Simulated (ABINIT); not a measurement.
The system is HfB.

```
Hf B
1.0
     0.00000    2.31000    2.31000
     2.31000    0.00000    2.31000
     2.31000    2.31000    0.00000
Hf B
1 1
Direct
  0.50000 0.50000 0.50000
  0.00000 0.00000 0.00000
```

Base run:

| Property | Result |
| --- | --- |
| Program | ABINIT 10.8.3 (patched build) |
| Functional | BLYP |
| Potentials or basis | JTH PAW PBE v2.0 |
| Cutoff | 626 eV |
| k mesh | 10 × 10 × 10 |
| Occupations | fermi-dirac, width 0.05 eV |
| Spin | no spin polarisation |

Its results: band gap on the k mesh none (metal or under the smearing width); pressure 37.4 GPa.

Question: After a change of settings the same cell gave: band gap on the k mesh none (metal or under the smearing width); pressure 33.4 GPa. Which change was it?
A. functional from BLYP to RPBE
B. functional from BLYP to r2SCAN
C. functional from BLYP to revPBE
D. functional from BLYP to PBE

Answer: C.

Caveats: the pressure on the cell as given is tens of GPa; the PAW data sets were made with another functional, which shifts forces and pressure a little; spin-orbit coupling is left out, which moves the levels of the heavy elements.

Timing: 12 timed runs behind this (inputs of 2 atoms) took 43 s to 5.2 min of wall time each (median 47 s), on one thread of Arm Neoverse V1. Of these: PBE band structure, 43 s; RPBE band structure, 44 s; BLYP band structure, 47 s; r2SCAN band structure, 2.8 min. The times give a sense of scale, and aren't a controlled comparison. The hosts were shared with other jobs.
